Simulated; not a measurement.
**AgPt3: single points about a listed cell**

How do energy, forces, pressure and gap of AgPt3 change under moves of single atoms, further strains and shifts, swapped elements, distortions that keep the symmetry, other functionals? Each case is one self-consistent run.

Program: an electronic-structure code. Level of theory: DFT PBE, scalar-relativistic, plane waves, PAW. These are calculated values, not measurements.

1 further run of the same task is left out (set aside as unsound or not needed).

## Step 1: The system as given

Symmetry: Pm-3m, No. 221, cubic system. The conventional cell has a = 3.900 Å, b = 3.900 Å, c = 3.900 Å, α = 90.00°, β = 90.00°, γ = 90.00°. Ag (site symmetry m-3m) has 12 Pt at 2.76 Å as nearest neighbours. Around Pt (site symmetry 4/mmm) lie 4 Ag at 2.76 Å and 8 Pt at 2.76 Å.

As a file:

```cif
data_structure
_symmetry_space_group_name_H-M 'P 1'
_symmetry_Int_Tables_number 1
_cell_length_a 3.9000
_cell_length_b 3.9000
_cell_length_c 3.9000
_cell_angle_alpha 90.000
_cell_angle_beta 90.000
_cell_angle_gamma 90.000
_cell_volume 59.32
loop_
_atom_site_label
_atom_site_type_symbol
_atom_site_fract_x
_atom_site_fract_y
_atom_site_fract_z
_atom_site_occupancy
Ag1 Ag 0.00000 0.00000 0.00000 1
Pt1 Pt 0.00000 0.50000 0.50000 1
Pt2 Pt 0.50000 0.00000 0.50000 1
Pt3 Pt 0.50000 0.50000 0.00000 1
```

The structure comes from the Crystallography Open Database.

## Step 2: A change within the space group

Against the listed cell: strain xx, yy, zz, yz, xz, xy = -1.8, -1.8, -1.8, +0.0, +0.0, +0.0 %.

Contents of input.yaml:

```yaml
crystal:
  lattice:
    - [3.829722, 0.0, 0.0]
    - [0.0, 3.829722, 0.0]
    - [0.0, 0.0, 3.829722]
  atoms:
    - { symbol: Ag, position: [0.0, 0.0, 0.0] }
    - { symbol: Pt, position: [0.0, 0.5, 0.5] }
    - { symbol: Pt, position: [0.5, 0.0, 0.5] }
    - { symbol: Pt, position: [0.5, 0.5, 0.0] }
basis:
  ecutwfc: 420
kpoints:
  mp_grid: { grid: [12, 12, 12] }
hamiltonian:
  xc: pbe
scf:
  occupations: { method: gaussian, width: 0.1 }
output:
  forces: true
  stress: true
  eigenvalues: true
  populations: true
```

Output (excerpt; [...] marks lines left out):

```text
Warning: RAYON_NUM_THREADS=1 ignored (pool sized by the plan → 1); use --threads N
[...]
Pseudopotentials: kind: paw
Pseudopotential: Ag, paw, valence charge 19, recommended cutoff 420 eV (normal), Ag.paw
Pseudopotential: Pt, paw, valence charge 18, recommended cutoff 420 eV (normal), Pt.paw
Functional definition: PBE
[...]
Crystal: 4 atoms, lattice volume = 56.170 Å³
Basis set: ecut = 420 eV, 1045 PW (Γ), exchange–correlation on 54×54×54 points (8 copies of the dense FFT grid, shifted against one another)
Bands: 44, of which v1, the nominal top of the filled ones, is band 37 counted from 1 (36 counted from 0)
Symmetry: 48 space group operations
Space group: Pm-3m (ITA 221), of the structure as read, at distance tolerance 3.8e-5 Å
k-points: 84 of 1728
[...]
SCF iter   1: F=—  HF=-45158.703984 eV  |F-HF|=—  |Δ(HF+E_count)|=         —  Δρ=4.55e-3  dr2=6.03e-3  ethr=1.77e-3  ⟨swp⟩=5.8  Hψ=12267  notcnv=0  defer=18
[...]
SCF iter   6: F=-45158.707143 eV  HF=-45158.707143 eV  |F-HF|=1.45e-8  |Δ(HF+E_count)|=   4.48e-7  Δρ=1.17e-5  dr2=6.12e-8  ethr=1.37e-10  ⟨swp⟩=6.8  Hψ=15529  notcnv=0
[...]
SCF converged after 6 iterations
Free energy (F): -45158.707143 eV
[...]
E sigma→0 (E₀):  -45158.700936 eV
Entropy (-TS):   -0.012414 eV (-3.103 meV/atom)
Fermi energy:    24.602597 eV
[...]
--- Forces (eV/Å), atoms counted from 1 ---
  atom   1  Ag     0.00000000    -0.00000000     0.00000000
  atom   2  Pt     0.00000000     0.00000000     0.00000000
  atom   3  Pt     0.00000000    -0.00000000    -0.00000000
  atom   4  Pt     0.00000000    -0.00000000    -0.00000000
[...]
--- Stress (GPa, compression-positive) ---
       37.524870       0.000000       0.000000
        0.000000      37.524870       0.000000
       -0.000000       0.000000      37.524870
  P = ⅓ Tr σ = 37.5249 GPa (375.249 kbar)
--- Band table (eV; the first three rows and the last of 84) ---
[...]
--- Löwdin populations: 4 sites ---
  site symbol       q [e]
     0     Ag     18.5652
     1     Pt     17.9533
     2     Pt     17.9533
     3     Pt     17.9533
  spilling = 0.007875 (of n_electrons = 73.000000)
```

It took 5.6 s on 1 thread of an x86-64 CPU, shared host; peak memory 0.47 GiB.

By site:

```tsv
atom	Löwdin electrons
Ag1	18.57
Pt2	17.95
Pt3	17.95
Pt4	17.95
```

The Löwdin counts miss 0.57 of the 73 electrons, which the atomic orbitals do not span, so they are no charges.

## Step 3: A distortion of lower symmetry

What differs from the listed cell: strain xx, yy, zz, yz, xz, xy = +4.2, +3.2, +4.2, +1.0, +0.7, -1.0 %; atoms moved by 0.06 Å root mean square, at most 0.07 Å.

Contents of input.yaml:

```yaml
crystal:
  lattice:
    - [4.065711, -0.039, 0.027495]
    - [-0.039, 4.024254, 0.039]
    - [0.027495, 0.039, 4.065711]
  atoms:
    - { symbol: Ag, position: [-0.0084132736, 0.0145688852, 0.0084132736] }
    - { symbol: Pt, position: [-0.0059833897, 0.4966625175, 0.4852275442] }
    - { symbol: Pt, position: [0.4996242076, -0.0078939203, 0.5003757924] }
    - { symbol: Pt, position: [0.5147724558, 0.4966625175, 0.0059833897] }
basis:
  ecutwfc: 420
kpoints:
  mp_grid: { grid: [10, 10, 10] }
hamiltonian:
  xc: pbe
scf:
  occupations: { method: gaussian, width: 0.1 }
output:
  forces: true
  stress: true
  eigenvalues: true
  populations: true
```

Output (excerpt; [...] marks lines left out):

```text
Warning: RAYON_NUM_THREADS=1 ignored (pool sized by the plan → 1); use --threads N
[...]
[... 4 set-up lines as earlier in the session ...]
[...]
Crystal: 4 atoms, lattice volume = 66.505 Å³
Basis set: ecut = 420 eV, 1313 PW (Γ), exchange–correlation on 60×54×60 points (8 copies of the dense FFT grid, shifted against one another)
Bands: 44, of which v1, the nominal top of the filled ones, is band 37 counted from 1 (36 counted from 0)
Symmetry: 2 space group operations
Space group: Cm (ITA 8), of the structure as read, at distance tolerance 4.1e-5 Å
k-points: 282 of 1000 (time reversal used)
[...]
SCF converged after 6 iterations
Free energy (F): -45159.326030 eV
[...]
E sigma→0 (E₀):  -45159.314574 eV
Entropy (-TS):   -0.022913 eV (-5.728 meV/atom)
Fermi energy:    19.627586 eV
[...]
--- Forces (eV/Å), atoms counted from 1 ---
  atom   1  Ag     0.55511452    -0.51548819    -0.55511452
  atom   2  Pt     0.37764988     0.23540615     0.68015812
  atom   3  Pt    -0.25261362     0.04468440     0.25261362
  atom   4  Pt    -0.68015812     0.23540615    -0.37764988
[...]
--- Stress (GPa, compression-positive) ---
       -6.156801       0.799550      -0.411049
        0.799550      -5.328878      -0.799550
       -0.411049      -0.799550      -6.156801
  P = ⅓ Tr σ = -5.8808 GPa (-58.808 kbar)
--- Band table (eV; the first three rows and the last of 282) ---
[...]
--- Löwdin populations: 4 sites ---
  site symbol       q [e]
     0     Ag     18.5889
     1     Pt     17.9686
     2     Pt     17.9687
     3     Pt     17.9686
  spilling = 0.006921 (of n_electrons = 73.000000)
```

Run time: 36 s. Hardware: 1 thread of an x86-64 CPU, shared host; peak memory 0.8 GiB.

Per atom:

```tsv
atom	Löwdin electrons
Ag1	18.59
Pt2	17.97
Pt3	17.97
Pt4	17.97
```

The Löwdin counts miss 0.51 of the 73 electrons, which the atomic orbitals do not span, so they are no charges.

## Step 4: A change within the space group

What differs from the listed cell: strain xx, yy, zz, yz, xz, xy = -3.4, -3.4, -3.4, +0.0, +0.0, +0.0 %.

Contents of input.yaml:

```yaml
crystal:
  lattice:
    - [3.766425, 0.0, 0.0]
    - [0.0, 3.766425, 0.0]
    - [0.0, 0.0, 3.766425]
  atoms:
    - { symbol: Ag, position: [0.0, 0.0, 0.0] }
    - { symbol: Pt, position: [0.0, 0.5, 0.5] }
    - { symbol: Pt, position: [0.5, 0.0, 0.5] }
    - { symbol: Pt, position: [0.5, 0.5, 0.0] }
basis:
  ecutwfc: 420
kpoints:
  mp_grid: { grid: [12, 12, 12] }
hamiltonian:
  xc: pbe
scf:
  occupations: { method: gaussian, width: 0.1 }
output:
  forces: true
  stress: true
  eigenvalues: true
```

Output (excerpt; [...] marks lines left out):

```text
Warning: RAYON_NUM_THREADS=1 ignored (pool sized by the plan → 1); use --threads N
[...]
[... 4 set-up lines as earlier in the session ...]
[...]
Crystal: 4 atoms, lattice volume = 53.430 Å³
Basis set: ecut = 420 eV, 1021 PW (Γ), exchange–correlation on 54×54×54 points (8 copies of the dense FFT grid, shifted against one another)
Bands: 44, of which v1, the nominal top of the filled ones, is band 37 counted from 1 (36 counted from 0)
[... 2 set-up lines as earlier in the session ...]
k-points: 84 of 1728
[...]
SCF iter   1: F=—  HF=-45157.884192 eV  |F-HF|=—  |Δ(HF+E_count)|=         —  Δρ=4.55e-3  dr2=5.46e-3  ethr=1.77e-3  ⟨swp⟩=6.1  Hψ=12810  notcnv=0  defer=13
[...]
SCF iter   6: F=-45157.885933 eV  HF=-45157.885933 eV  |F-HF|=1.32e-8  |Δ(HF+E_count)|=   3.26e-7  Δρ=1.00e-5  dr2=4.42e-8  ethr=1.37e-10  ⟨swp⟩=6.5  Hψ=15038  notcnv=0
[...]
SCF converged after 6 iterations
Free energy (F): -45157.885933 eV
[...]
E sigma→0 (E₀):  -45157.880366 eV
Entropy (-TS):   -0.011133 eV (-2.783 meV/atom)
Fermi energy:    26.254517 eV
[...]
--- Forces (eV/Å), atoms counted from 1 ---
  atom   1  Ag     0.00000000     0.00000000     0.00000000
  atom   2  Pt     0.00000000    -0.00000000    -0.00000000
  atom   3  Pt     0.00000000    -0.00000000    -0.00000000
  atom   4  Pt     0.00000000    -0.00000000     0.00000000
[...]
--- Stress (GPa, compression-positive) ---
       59.554655       0.000000      -0.000000
        0.000000      59.554655       0.000000
        0.000000       0.000000      59.554655
  P = ⅓ Tr σ = 59.5547 GPa (595.547 kbar)
--- Band table (eV; the first three rows and the last of 84) ---
[...]
```

Wall time 4.7 s (1 thread of an x86-64 CPU, shared host); peak memory 0.48 GiB.

## Step 5: A single atom displaced

Against the listed cell: atom 4 (Pt) moved by 0.37 Å.

Contents of input.yaml:

```yaml
crystal:
  lattice:
    - [3.9, 0.0, 0.0]
    - [0.0, 3.9, 0.0]
    - [0.0, 0.0, 3.9]
  atoms:
    - { symbol: Ag, position: [0.0, 0.0, 0.0] }
    - { symbol: Pt, position: [0.0, 0.5, 0.5] }
    - { symbol: Pt, position: [0.5, 0.0, 0.5] }
    - { symbol: Pt, position: [0.5841615385, 0.4758076923, -0.0397128205] }
basis:
  ecutwfc: 420
kpoints:
  mp_grid: { grid: [10, 10, 10] }
hamiltonian:
  xc: pbe
scf:
  occupations: { method: gaussian, width: 0.1 }
output:
  forces: true
  stress: true
  eigenvalues: true
```

Output (excerpt; [...] marks lines left out):

```text
Warning: RAYON_NUM_THREADS=1 ignored (pool sized by the plan → 1); use --threads N
[...]
[... 4 set-up lines as earlier in the session ...]
[...]
Crystal: 4 atoms, lattice volume = 59.319 Å³
Basis set: ecut = 420 eV, 1189 PW (Γ), exchange–correlation on 54×54×54 points (8 copies of the dense FFT grid, shifted against one another)
Bands: 44, of which v1, the nominal top of the filled ones, is band 37 counted from 1 (36 counted from 0)
Symmetry: 1 space group operations
Space group: P1 (ITA 1), of the structure as read, at distance tolerance 3.9e-5 Å
k-points: 504 of 1000 (time reversal used)
[...]
SCF iter   1: F=—  HF=-45158.172841 eV  |F-HF|=—  |Δ(HF+E_count)|=         —  Δρ=5.51e-3  dr2=6.81e-3  ethr=1.77e-3  ⟨swp⟩=5.9  Hψ=75742  notcnv=0  defer=331
[...]
SCF iter   7: F=-45158.175442 eV  HF=-45158.175442 eV  |F-HF|=1.35e-9  |Δ(HF+E_count)|=   1.85e-8  Δρ=2.89e-6  dr2=5.02e-9  ethr=1.37e-10  ⟨swp⟩=4.1  Hψ=68783  notcnv=0
[...]
SCF converged after 7 iterations
Free energy (F): -45158.175442 eV
[...]
E sigma→0 (E₀):  -45158.165765 eV
Entropy (-TS):   -0.019353 eV (-4.838 meV/atom)
Fermi energy:    22.945055 eV
[...]
--- Forces (eV/Å), atoms counted from 1 ---
  atom   1  Ag     2.62674239    -1.10912427     0.30676292
  atom   2  Pt     2.86069068     0.16554278    -1.91924414
  atom   3  Pt    -0.28150771    -0.66746942    -1.10978346
  atom   4  Pt    -5.20593865     1.61105971     2.72225913
[...]
--- Stress (GPa, compression-positive) ---
       29.322849      -2.573354      -4.582221
       -2.573354      29.278200       0.726506
       -4.582221       0.726506      30.108223
  P = ⅓ Tr σ = 29.5698 GPa (295.698 kbar)
--- Band table (eV; the first three rows and the last of 504) ---
[...]
```

It took 53 s on 1 thread of an x86-64 CPU, shared host; peak memory 1.1 GiB.

## Step 6: Functional and cell changed: PBEsol

What differs from the listed cell: strain xx, yy, zz, yz, xz, xy = +4.5, +4.5, +4.5, +0.0, +0.0, +0.0 %.

Contents of input.yaml:

```yaml
crystal:
  lattice:
    - [4.07628, 0.0, 0.0]
    - [0.0, 4.07628, 0.0]
    - [0.0, 0.0, 4.07628]
  atoms:
    - { symbol: Ag, position: [0.0, 0.0, 0.0] }
    - { symbol: Pt, position: [0.0, 0.5, 0.5] }
    - { symbol: Pt, position: [0.5, 0.0, 0.5] }
    - { symbol: Pt, position: [0.5, 0.5, 0.0] }
basis:
  ecutwfc: 420
kpoints:
  mp_grid: { grid: [12, 12, 12] }
hamiltonian:
  xc: pbesol
scf:
  occupations: { method: gaussian, width: 0.1 }
output:
  forces: true
  stress: true
  eigenvalues: true
```

Output (excerpt; [...] marks lines left out):

```text
Warning: RAYON_NUM_THREADS=1 ignored (pool sized by the plan → 1); use --threads N
[...]
[... 3 set-up lines as earlier in the session ...]
Functional definition: PBEsol
[...]
Crystal: 4 atoms, lattice volume = 67.732 Å³
Basis set: ecut = 420 eV, 1357 PW (Γ), exchange–correlation on 60×60×60 points (8 copies of the dense FFT grid, shifted against one another)
Bands: 44, of which v1, the nominal top of the filled ones, is band 37 counted from 1 (36 counted from 0)
[... 1 set-up line as earlier in the session ...]
Space group: Pm-3m (ITA 221), of the structure as read, at distance tolerance 4.1e-5 Å
k-points: 84 of 1728
[...]
SCF iter   1: F=—  HF=-44673.190097 eV  |F-HF|=—  |Δ(HF+E_count)|=         —  Δρ=8.47e-3  dr2=4.21e-2  ethr=1.77e-3  ⟨swp⟩=5.4  Hψ=11606  notcnv=0  defer=50
[...]
SCF iter   6: F=-44673.181614 eV  HF=-44673.181614 eV  |F-HF|=1.09e-8  |Δ(HF+E_count)|=   2.78e-8  Δρ=9.35e-6  dr2=4.66e-8  ethr=1.37e-10  ⟨swp⟩=7.8  Hψ=13900  notcnv=0
[...]
SCF converged after 6 iterations
Free energy (F): -44673.181614 eV
[...]
E sigma→0 (E₀):  -44673.172790 eV
Entropy (-TS):   -0.017648 eV (-4.412 meV/atom)
Fermi energy:    18.962302 eV
[...]
--- Forces (eV/Å), atoms counted from 1 ---
  atom   1  Ag     0.00000000    -0.00000000     0.00000000
  atom   2  Pt     0.00000000    -0.00000000     0.00000000
  atom   3  Pt     0.00000000    -0.00000000    -0.00000000
  atom   4  Pt    -0.00000000     0.00000000     0.00000000
[...]
--- Stress (GPa, compression-positive) ---
      -18.475871       0.000000       0.000000
        0.000000     -18.475871       0.000000
        0.000000       0.000000     -18.475871
  P = ⅓ Tr σ = -18.4759 GPa (-184.759 kbar)
--- Band table (eV; the first three rows and the last of 84) ---
[...]
```

Run time: 5.2 s. Hardware: 1 thread of an x86-64 CPU, shared host; peak memory 0.51 GiB.

## Step 7: One element swapped, cell strained: Pt → Os, first probe

What differs from the listed cell: Os takes all sites of Pt, and lengths are scaled by 1.026 as a first guess of the size; strain xx, yy, zz, yz, xz, xy = -2.1, -2.1, -2.1, +0.0, +0.0, +0.0 %.

Contents of input.yaml:

```yaml
crystal:
  lattice:
    - [3.9157618112, 0.0, 0.0]
    - [0.0, 3.9157618112, 0.0]
    - [0.0, 0.0, 3.9157618112]
  atoms:
    - { symbol: Ag, position: [0.0, 0.0, 0.0] }
    - { symbol: Os, position: [0.0, 0.5, 0.5] }
    - { symbol: Os, position: [0.5, 0.0, 0.5] }
    - { symbol: Os, position: [0.5, 0.5, 0.0] }
basis:
  ecutwfc: 420
kpoints:
  mp_grid: { grid: [6, 6, 6] }
hamiltonian:
  xc: pbe
scf:
  occupations: { method: gaussian, width: 0.1 }
output:
  forces: true
  stress: true
  eigenvalues: true
```

Output (excerpt; [...] marks lines left out):

```text
Warning: RAYON_NUM_THREADS=1 ignored (pool sized by the plan → 1); use --threads N
[...]
[... 2 set-up lines as earlier in the session ...]
Pseudopotential: Os, paw, valence charge 16, recommended cutoff 420 eV (normal), Os.paw
[... 1 set-up line as earlier in the session ...]
[...]
Crystal: 4 atoms, lattice volume = 60.041 Å³
Basis set: ecut = 420 eV, 1189 PW (Γ), exchange–correlation on 54×54×54 points (8 copies of the dense FFT grid, shifted against one another)
Bands: 41, of which v1, the nominal top of the filled ones, is band 34 counted from 1 (33 counted from 0)
[... 1 set-up line as earlier in the session ...]
Space group: Pm-3m (ITA 221), of the structure as read, at distance tolerance 3.9e-5 Å
k-points: 20 of 216
[...]
SCF iter   1: F=—  HF=-41740.752075 eV  |F-HF|=—  |Δ(HF+E_count)|=         —  Δρ=8.11e-3  dr2=2.98e-2  ethr=1.77e-3  ⟨swp⟩=5.2  Hψ=2620  notcnv=0
[...]
SCF iter   6: F=-41740.748173 eV  HF=-41740.748173 eV  |F-HF|=1.43e-8  |Δ(HF+E_count)|=   4.82e-8  Δρ=1.03e-5  dr2=5.17e-8  ethr=1.49e-10  ⟨swp⟩=7.6  Hψ=2946  notcnv=0
[...]
SCF converged after 6 iterations
Free energy (F): -41740.748173 eV
[...]
E sigma→0 (E₀):  -41740.720070 eV
Entropy (-TS):   -0.056205 eV (-14.051 meV/atom)
Fermi energy:    23.188302 eV
[...]
--- Forces (eV/Å), atoms counted from 1 ---
  atom   1  Ag     0.00000000    -0.00000000     0.00000000
  atom   2  Os     0.00000000     0.00000000     0.00000000
  atom   3  Os    -0.00000000    -0.00000000     0.00000000
  atom   4  Os     0.00000000    -0.00000000     0.00000000
[...]
--- Stress (GPa, compression-positive) ---
       -1.109048       0.000000      -0.000000
       -0.000000      -1.109048       0.000000
        0.000000       0.000000      -1.109048
  P = ⅓ Tr σ = -1.1090 GPa (-11.090 kbar)
--- Band table (eV; the first three rows and the last of 20) ---
[...]
```

Wall time 1.2 s (1 thread of an x86-64 CPU, shared host); peak memory 0.4 GiB.

## Step 8: One element swapped, cell strained: Pt → Os

Edit input.yaml of step 7 so:

```diff
@@ -13,3 +13,3 @@
 kpoints:
-  mp_grid: { grid: [6, 6, 6] }
+  mp_grid: { grid: [12, 12, 12] }
 hamiltonian:
```

Output (excerpt; [...] marks lines left out):

```text
Warning: RAYON_NUM_THREADS=1 ignored (pool sized by the plan → 1); use --threads N
[...]
[... 4 set-up lines as earlier in the session ...]
[...]
Crystal: 4 atoms, lattice volume = 60.041 Å³
Basis set: ecut = 420 eV, 1189 PW (Γ), exchange–correlation on 54×54×54 points (8 copies of the dense FFT grid, shifted against one another)
Bands: 41, of which v1, the nominal top of the filled ones, is band 34 counted from 1 (33 counted from 0)
[... 2 set-up lines as earlier in the session ...]
k-points: 84 of 1728
[...]
SCF iter   1: F=—  HF=-41740.768013 eV  |F-HF|=—  |Δ(HF+E_count)|=         —  Δρ=8.77e-3  dr2=3.53e-2  ethr=1.77e-3  ⟨swp⟩=5.2  Hψ=11004  notcnv=0
[...]
SCF iter   6: F=-41740.762636 eV  HF=-41740.762636 eV  |F-HF|=3.45e-8  |Δ(HF+E_count)|=   1.13e-7  Δρ=1.22e-5  dr2=8.50e-8  ethr=1.49e-10  ⟨swp⟩=7.5  Hψ=12341  notcnv=0
[...]
SCF converged after 6 iterations
Free energy (F): -41740.762636 eV
[...]
E sigma→0 (E₀):  -41740.738287 eV
Entropy (-TS):   -0.048698 eV (-12.174 meV/atom)
Fermi energy:    23.160697 eV
[...]
--- Forces (eV/Å), atoms counted from 1 ---
  atom   1  Ag     0.00000000     0.00000000    -0.00000000
  atom   2  Os     0.00000000    -0.00000000     0.00000000
  atom   3  Os     0.00000000    -0.00000000     0.00000000
  atom   4  Os     0.00000000    -0.00000000     0.00000000
[...]
--- Stress (GPa, compression-positive) ---
       -1.296673       0.000000       0.000000
       -0.000000      -1.296673       0.000000
        0.000000       0.000000      -1.296673
  P = ⅓ Tr σ = -1.2967 GPa (-12.967 kbar)
--- Band table (eV; the first three rows and the last of 84) ---
[...]
```

Wall time 4.4 s (1 thread of an x86-64 CPU, shared host); peak memory 0.48 GiB.

## Step 9: All points side by side

| step | case | energy (meV/atom) | pressure (GPa) | largest force (eV/Å) | gap on the mesh (eV) |
| --- | --- | --- | --- | --- | --- |
| 2 | a change within the space group | +0.0 | 37.5 | 0.00 | 0.00 |
| 3 | a distortion of lower symmetry | -153.4* | -5.9 | 0.94 | 0.00 |
| 4 | a change within the space group | +205.1 | 59.6 | 0.00 | 0.00 |
| 5 | a single atom displaced | +133.8* | 29.6 | 6.09 | 0.00 |
| 6 | functional and cell changed: PBEsol | n/a | -18.5 | 0.00 | 0.00 |
| 8 | one element swapped, cell strained: Pt → Os | n/a | -1.3 | 0.00 | 0.00 |

Energies are counted from step 2, with the smearing taken to zero; a star marks another k mesh, which can shift energies by itself, so starred rows don't rank against the others. Other atoms or functionals have another zero of energy (n/a). A gap of 0.00 means none on the mesh at this level.

**Reading.** Among the distorted cells of the listed formula and level the largest force, 6.09 eV/Å, acts on Pt4 in step 5. The distorted cells of the listed formula and level show no gap on the mesh. The runs treat Os, Pt without spin-orbit coupling.
